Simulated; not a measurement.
Program: an electronic-structure code.

The input (input.yaml):

```yaml
crystal:
  lattice:
    - [-3.076, -5.327788, 0.0]
    - [4.614, -2.663894, 0.0]
    - [0.0, 0.0, 5.048]
  atoms:
    - { symbol: Si, position: [0.48682896, 0.72796291, 0.00767818] }
    - { symbol: Si, position: [0.50527827, 0.35161181, 0.30511227] }
    - { symbol: C, position: [0.51619466, 0.70023659, 0.37104495] }
    - { symbol: C, position: [0.42727778, 0.39643725, 0.97148881] }
    - { symbol: Si, position: [0.22141383, 0.16556188, 0.01102002] }
    - { symbol: Si, position: [0.26683535, 0.84542052, 0.49993586] }
    - { symbol: C, position: [0.26527465, 0.16733489, 0.38207924] }
    - { symbol: C, position: [0.25298957, 0.86213696, 0.85672327] }
    - { symbol: Si, position: [0.02030647, 0.68784796, 0.00391917] }
    - { symbol: Si, position: [0.03879453, 0.35170196, 0.49727964] }
    - { symbol: C, position: [0.023368, 0.67550151, 0.37257018] }
    - { symbol: C, position: [0.00849146, 0.36292236, 0.86533313] }
    - { symbol: Si, position: [0.86571627, 0.09136149, 0.0574634] }
    - { symbol: Si, position: [0.7700099, 0.83327669, 0.50182003] }
    - { symbol: C, position: [0.77419398, 0.17533109, 0.38280897] }
    - { symbol: C, position: [0.75280377, 0.82115369, 0.86580266] }
    - { symbol: In, position: [0.67605824, 0.36232144, 0.73807883] }
magnetization:
  spin_polarized: true
basis:
  ecutwfc: 420.0
kpoints:
  mp_grid: { grid: [2, 2, 2] }
hamiltonian:
  xc: pbe
  dispersion: d3bj
  pseudopotentials: { kind: paw, paw: { folder: soft_1 } }
scf:
  occupations: { method: gaussian, width: 0.05 }
  lower_state_search: "off"
  max_iter: 65
neb:
  images: 7
  f_tol: 0.03
  initial_path: linear
  max_iterations: 8
  final_atoms:
    - { symbol: Si, position: [0.47999758, 0.60879054, 0.03230828] }
    - { symbol: Si, position: [0.49101105, 0.29886523, 0.48630675] }
    - { symbol: C, position: [0.49870949, 0.61943909, 0.37982007] }
    - { symbol: C, position: [0.48791479, 0.30185683, 0.87252293] }
    - { symbol: Si, position: [0.21158147, 0.17841745, 0.0155321] }
    - { symbol: Si, position: [0.46912596, 0.96340936, 0.7714331] }
    - { symbol: C, position: [0.22721914, 0.19572445, 0.36364549] }
    - { symbol: C, position: [0.23358393, 0.81425177, 0.92554147] }
    - { symbol: Si, position: [-0.02416781, 0.64285251, -0.00813588] }
    - { symbol: Si, position: [-0.02676894, 0.3129445, 0.48635301] }
    - { symbol: C, position: [-0.066119, 0.6161835, 0.34327975] }
    - { symbol: C, position: [-0.01954567, 0.32233791, 0.850756] }
    - { symbol: Si, position: [0.75756984, 0.15508557, 0.00649476] }
    - { symbol: Si, position: [0.72456624, 0.8076519, 0.47764729] }
    - { symbol: C, position: [0.74061087, 0.13303165, 0.36189536] }
    - { symbol: C, position: [0.73273071, 0.81448817, 0.86565065] }
    - { symbol: In, position: [1.20135012, 0.80497168, 0.46281707] }
  order_check: false
  spring: -5.0
```

Run as:

```bash
$ dft run input.yaml --threads 1 --pin off --max-ram 3072MiB --backend cpu --events-out ev --progress --plain --runs-dir out
```

Q: Does this input run?

A: The input was rejected before any iteration.

```
Error: invalid value for `neb.spring`: must be finite and > 0; got -5 eV/Å²
```

Cost: the PBE-D3(BJ) path search behind this (17 atoms in its input) lasted 0.02 s of wall time on one thread of Arm Neoverse V2. The host was shared, and the program was a development build.
